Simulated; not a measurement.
# C₃HF₅O: one molecule under many settings

Aim: run C₃HF₅O under a spread of inputs, and see what each costs and gives.

Computed with an electronic-structure code, Gaussian basis. Level: the settings change from run to run.

## (1) The geometry

An earlier PBE0-D4 in a triple-zeta def2 set relaxation fixed the geometry.

SMILES `O=C(C(F)F)C(F)(F)F`, 10 atoms, charge 0, spin multiplicity 1.

Atoms are counted from 1 here; the program's logs count them from 0.

Bond lengths: O1–C2 1.188 Å, C2–C3 1.537 Å, C2–C6 1.550 Å, C3–F4 1.336 Å, C3–F5 1.351 Å, C3–H10 1.097 Å, C6–F7 1.338 Å, C6–F8 1.320 Å, C6–F9 1.330 Å. Angles: O1–C2–C3 122.9°, O1–C2–C6 121.2°, C3–C2–C6 115.9°, C2–C3–F4 109.4°, C2–C3–F5 109.2°, C2–C3–H10 111.1°, F4–C3–F5 109.1°, F4–C3–H10 109.3°, F5–C3–H10 108.7°, C2–C6–F7 109.7°, C2–C6–F8 110.7°, C2–C6–F9 110.3°, F7–C6–F8 108.7°, F7–C6–F9 108.5°, F8–C6–F9 108.8°.

## (2) wB97/6-31G

Set apart from the defaults: atoms shaken by 0.15 Å, high accuracy.

The input, in.yaml:

```yaml
crystal:
  periodic: [false, false, false]
  atoms:
    - {symbol: O, position_ang: [0.021415, -1.401066, -0.655337]}
    - {symbol: C, position_ang: [0.052659, -0.498313, -0.281981]}
    - {symbol: C, position_ang: [0.380405, 0.583999, -0.791265]}
    - {symbol: F, position_ang: [1.162006, 0.544543, -2.010811]}
    - {symbol: F, position_ang: [1.020717, 1.763569, -0.174646]}
    - {symbol: C, position_ang: [-0.851823, -0.572449, 1.044963]}
    - {symbol: F, position_ang: [-1.451476, 0.668975, 0.955265]}
    - {symbol: F, position_ang: [-1.229117, -1.548353, 1.562914]}
    - {symbol: F, position_ang: [0.541865, -0.117261, 2.191417]}
    - {symbol: H, position_ang: [-0.281797, 0.876120, -1.587474]}
basis:
  gaussian: {orbitals: 6-31G}
hamiltonian: {xc: {name: wB97}}
accuracy: high
output: {forces: true}
```

On the command line:

```
$ dft run in.yaml --threads 4 --pin off --events-out ev --progress --plain --max-ram 11315MiB
```

The program printed, shortened:

```text
Functional definition: wB97
  name "wB97"
  cite "Chai & Head-Gordon, J. Chem. Phys. 128, 084106 (2008) doi:10.1063/1.2834918"
  cite "Becke, J. Chem. Phys. 107, 8554 (1997) doi:10.1063/1.475007"
[...]
  # The coefficients of nought are those of the uniform gas.
[...]
      + integral(e_c_pw_opposite_spin*poly(b97_u_opposite, 1, cos1, cos2, cos3, cos4))
1983 factors; integrals over basis functions are off by at most 4.6e-9 eV
530 factors; integrals over basis functions are off by at most 2.3e-9 eV
[...]
mean field -18737.62235264 eV, -688.5949206430 hartree, gradient 4.7e-8 eV, S^2 0.000000; 0 other end points of the search recorded, 0 dependent functions left out
[...]
reference -18737.62235219 eV, -688.5949206264 hartree; 36, 36 occupied and 47, 47 virtual orbitals, 1983 factors
Total energy: -18737.62235219 eV, -688.5949206264 hartree
Atom 0 at     0.021415    -1.401066    -0.655337 Å, force     1.301142   -44.972494   -21.460216 eV/Å
Atom 1 at     0.052659    -0.498313    -0.281981 Å, force    -4.782425    25.650814    26.556664 eV/Å
Atom 2 at     0.380405     0.583999    -0.791265 Å, force     5.614928    18.037537    -7.933794 eV/Å
Atom 3 at     1.162006     0.544543    -2.010811 Å, force     3.103985    -2.099228    -0.575661 eV/Å
Atom 4 at     1.020717     1.763569    -0.174646 Å, force    -1.881024    -2.658234     0.129469 eV/Å
Atom 5 at    -0.851823    -0.572449     1.044963 Å, force    10.246878    14.904279    -1.784783 eV/Å
Atom 6 at    -1.451476     0.668975     0.955265 Å, force    -2.438245    -0.376166     1.610581 eV/Å
Atom 7 at    -1.229117    -1.548353     1.562914 Å, force    -5.085832    -8.941751     4.137422 eV/Å
Atom 8 at     0.541865    -0.117261     2.191417 Å, force    -2.797476    -0.930442    -2.456819 eV/Å
Atom 9 at    -0.281797     0.876120    -1.587474 Å, force    -3.281931     1.385684     1.777137 eV/Å
Dipole moment:    -0.753906    -0.323315    -0.433807 e Å
```

It took 12 s on 4 threads of Arm Neoverse V1, shared host; peak memory 0.52 GiB.

Largest force 49.847 eV/Å, dipole 4.46 D.

## (3) revPBE0/STO-3G

This run has charge -1, multiplicity 2, D4 dispersion.

The input, in.yaml:

```yaml
crystal:
  periodic: [false, false, false]
  atoms:
    - {symbol: O, position_ang: [0.370167, -1.695226, -0.699959]}
    - {symbol: C, position_ang: [0.141679, -0.613336, -0.265423]}
    - {symbol: C, position_ang: [0.466728, 0.679221, -1.030808]}
    - {symbol: F, position_ang: [1.305201, 0.401416, -2.033285]}
    - {symbol: F, position_ang: [1.056675, 1.558154, -0.190642]}
    - {symbol: C, position_ang: [-0.548647, -0.428873, 1.109913]}
    - {symbol: F, position_ang: [-1.433964, 0.571723, 1.040736]}
    - {symbol: F, position_ang: [-1.183032, -1.530235, 1.466075]}
    - {symbol: F, position_ang: [0.352069, -0.131634, 2.042013]}
    - {symbol: H, position_ang: [-0.443677, 1.137591, -1.435624]}
basis:
  gaussian: {orbitals: STO-3G}
total_charge: -1
magnetization: {spin_polarized: true, initial_magnetization: 1}
hamiltonian: {xc: {name: revPBE0}, dispersion: d4}
output: {forces: true}
```

Launched as before.

The program printed, shortened:

```text
Functional definition: revPBE0
  name "revPBE0"
  cite "Zhang & Yang, Phys. Rev. Lett. 80, 890 (1998) doi:10.1103/PhysRevLett.80.890"
  cite "Adamo & Barone, J. Chem. Phys. 110, 6158 (1999) doi:10.1063/1.478522"
  cite "Perdew, Burke & Ernzerhof, Phys. Rev. Lett. 77, 3865 (1996) doi:10.1103/PhysRevLett.77.3865"
[...]
685 factors; integrals over basis functions are off by at most 3.8e-5 eV
[...]
mean field -18482.53551985 eV, -679.2206524419 hartree, gradient 5.2e-5 eV, S^2 0.751004; 0 other end points of the search recorded, 0 dependent functions left out
[...]
reference -18482.53553067 eV, -679.2206528395 hartree; 37, 36 occupied and 9, 10 virtual orbitals, 685 factors
Total energy: -18483.09439891 eV, -679.2411908684 hartree
Atom 0 at     0.370167    -1.695226    -0.699959 Å, force     2.592514   -11.945675    -4.943378 eV/Å
Atom 1 at     0.141679    -0.613336    -0.265423 Å, force    -2.200433     8.886966     3.818438 eV/Å
Atom 2 at     0.466728     0.679221    -1.030808 Å, force    -2.889004    -2.343968     2.210979 eV/Å
Atom 3 at     1.305201     0.401416    -2.033285 Å, force     2.563225    -0.673073    -3.449463 eV/Å
Atom 4 at     1.056675     1.558154    -0.190642 Å, force     1.699711     3.360676     2.160917 eV/Å
Atom 5 at    -0.548647    -0.428873     1.109913 Å, force     2.526022     0.572719    -6.139701 eV/Å
Atom 6 at    -1.433964     0.571723     1.040736 Å, force    -3.434226     3.858763     0.676433 eV/Å
Atom 7 at    -1.183032    -1.530235     1.466075 Å, force    -2.600124    -4.486593     1.917526 eV/Å
Atom 8 at     0.352069    -0.131634     2.042013 Å, force     3.051196     1.337321     4.709511 eV/Å
Atom 9 at    -0.443677     1.137591    -1.435624 Å, force    -1.308882     1.432865    -0.961262 eV/Å
Dipole moment:    -0.217538     0.557953     0.350369 e Å
```

It took 1.4 s on 4 threads of Arm Neoverse V1, shared host.

Largest force 13.185 eV/Å, ⟨S²⟩ 0.751.

## (4) revPBE0/6-31G

Set apart from the defaults: atoms shaken by 0.03 Å, finite nuclei, relativity set to scalar.

The input, in.yaml:

```yaml
crystal:
  periodic: [false, false, false]
  atoms:
    - {symbol: O, position_ang: [0.387370, -1.725917, -0.679877]}
    - {symbol: C, position_ang: [0.113566, -0.602802, -0.296299]}
    - {symbol: C, position_ang: [0.486021, 0.639070, -1.033512]}
    - {symbol: F, position_ang: [1.276724, 0.420812, -2.048405]}
    - {symbol: F, position_ang: [1.067670, 1.582754, -0.181267]}
    - {symbol: C, position_ang: [-0.512118, -0.478183, 1.122822]}
    - {symbol: F, position_ang: [-1.477897, 0.493787, 1.045659]}
    - {symbol: F, position_ang: [-1.173268, -1.504131, 1.444236]}
    - {symbol: F, position_ang: [0.317547, -0.082161, 2.043403]}
    - {symbol: H, position_ang: [-0.438708, 1.142889, -1.437918]}
basis:
  gaussian: {orbitals: 6-31G, nuclear_model: gaussian}
hamiltonian: {xc: {name: revPBE0}, pseudopotentials: {relativity: scalar}}
output: {forces: true}
```

Same command.

The program printed, shortened:

```text
Functional definition: revPBE0
  name "revPBE0"
  cite "Zhang & Yang, Phys. Rev. Lett. 80, 890 (1998) doi:10.1103/PhysRevLett.80.890"
  cite "Adamo & Barone, J. Chem. Phys. 110, 6158 (1999) doi:10.1063/1.478522"
  cite "Perdew, Burke & Ernzerhof, Phys. Rev. Lett. 77, 3865 (1996) doi:10.1103/PhysRevLett.77.3865"
[...]
863 factors; integrals over basis functions are off by at most 1.8e-4 eV
[...]
mean field -18755.99568064 eV, -689.2701279930 hartree, gradient 8.1e-6 eV, S^2 0.000000; 0 other end points of the search recorded, 0 dependent functions left out
[...]
reference -18755.99569405 eV, -689.2701284858 hartree; 36, 36 occupied and 47, 47 virtual orbitals, 863 factors
Total energy: -18755.99569405 eV, -689.2701284858 hartree
Relativity: scalar
Atom 0 at     0.387370    -1.725917    -0.679877 Å, force    -0.015000    -0.585929    -0.811404 eV/Å
Atom 1 at     0.113566    -0.602802    -0.296299 Å, force     1.000037    -0.680311     1.899207 eV/Å
Atom 2 at     0.486021     0.639070    -1.033512 Å, force    -3.974961     2.266856     1.073986 eV/Å
Atom 3 at     1.276724     0.420812    -2.048405 Å, force     2.596280    -1.112514    -2.753126 eV/Å
Atom 4 at     1.067670     1.582754    -0.181267 Å, force     0.338829     0.013097     0.635346 eV/Å
Atom 5 at    -0.512118    -0.478183     1.122822 Å, force    -0.130356     3.762481    -4.376301 eV/Å
Atom 6 at    -1.477897     0.493787     1.045659 Å, force    -1.186282     2.150502    -0.524512 eV/Å
Atom 7 at    -1.173268    -1.504131     1.444236 Å, force    -2.071271    -5.833489     1.759242 eV/Å
Atom 8 at     0.317547    -0.082161     2.043403 Å, force     2.876964     0.518388     2.577689 eV/Å
Atom 9 at    -0.438708     1.142889    -1.437918 Å, force     0.565761    -0.499082     0.519872 eV/Å
Dipole moment:    -0.201963     0.106665    -0.138449 e Å
```

It took 1.5 s on 4 threads of Arm Neoverse V1, shared host.

Largest force 6.435 eV/Å, dipole 1.28 D.

## (5) B3LYP5/6-31++G**

The input, in.yaml:

```yaml
crystal:
  periodic: [false, false, false]
  atoms:
    - {symbol: O, position_ang: [0.370167, -1.695226, -0.699959]}
    - {symbol: C, position_ang: [0.141679, -0.613336, -0.265423]}
    - {symbol: C, position_ang: [0.466728, 0.679221, -1.030808]}
    - {symbol: F, position_ang: [1.305201, 0.401416, -2.033285]}
    - {symbol: F, position_ang: [1.056675, 1.558154, -0.190642]}
    - {symbol: C, position_ang: [-0.548647, -0.428873, 1.109913]}
    - {symbol: F, position_ang: [-1.433964, 0.571723, 1.040736]}
    - {symbol: F, position_ang: [-1.183032, -1.530235, 1.466075]}
    - {symbol: F, position_ang: [0.352069, -0.131634, 2.042013]}
    - {symbol: H, position_ang: [-0.443677, 1.137591, -1.435624]}
basis:
  gaussian: {orbitals: "6-31++G**"}
hamiltonian: {xc: {name: B3LYP5}}
```

The command is unchanged.

The program printed, shortened:

```text
Functional definition: B3LYP5
  name "B3LYP5"
  cite "Stephens, Devlin, Chabalowski & Frisch, J. Phys. Chem. 98, 11623 (1994) doi:10.1021/j100096a001"
  cite "Becke, Phys. Rev. A 38, 3098 (1988) doi:10.1103/PhysRevA.38.3098"
  cite "Lee, Yang & Parr, Phys. Rev. B 37, 785 (1988) doi:10.1103/PhysRevB.37.785"
  cite "Vosko, Wilk & Nusair, Can. J. Phys. 58, 1200 (1980) doi:10.1139/p80-159"
[...]
1548 factors; their error is unknown
[...]
mean field -18751.07075682 eV, -689.0891403810 hartree, gradient 5.2e-5 eV, S^2 0.000000; 0 other end points of the search recorded, 0 dependent functions left out
reference -18751.07106516 eV, -689.0891517122 hartree; 36, 36 occupied and 141, 141 virtual orbitals, 1548 factors
Total energy: -18751.07106516 eV, -689.0891517122 hartree
```

It took 3.2 s on 4 threads of Arm Neoverse V1, shared host; peak memory 0.43 GiB.

## (6) B3LYP5/aug-cc-pVDZ

This run has a point charge of -1.00 e beside it.

Edit in.yaml of step 5 so:

```diff
@@ -14,3 +14,3 @@
 basis:
-  gaussian: {orbitals: "6-31++G**"}
+  gaussian: {orbitals: aug-cc-pVDZ, point_charges: [{charge: -1.00, position_ang: [3.976, -0.938, 0.020]}]}
 hamiltonian: {xc: {name: B3LYP5}}
```

Same command.

The program printed, shortened:

```text
Functional definition: B3LYP5
  name "B3LYP5"
  cite "Stephens, Devlin, Chabalowski & Frisch, J. Phys. Chem. 98, 11623 (1994) doi:10.1021/j100096a001"
  cite "Becke, Phys. Rev. A 38, 3098 (1988) doi:10.1103/PhysRevA.38.3098"
  cite "Lee, Yang & Parr, Phys. Rev. B 37, 785 (1988) doi:10.1103/PhysRevB.37.785"
  cite "Vosko, Wilk & Nusair, Can. J. Phys. 58, 1200 (1980) doi:10.1139/p80-159"
[...]
1833 factors; their error is unknown
[...]
mean field -18752.84045856 eV, -689.1541757203 hartree, gradient 4.2e-5 eV, S^2 0.000000; 0 other end points of the search recorded, 0 dependent functions left out
reference -18752.84076870 eV, -689.1541871178 hartree; 36, 36 occupied and 180, 180 virtual orbitals, 1833 factors
Total energy: -18752.84076870 eV, -689.1541871178 hartree
```

Run time: 4.3 s. Hardware: 4 threads of Arm Neoverse V1, shared host; peak memory 0.6 GiB.

(Continued in part 2 of 2.)
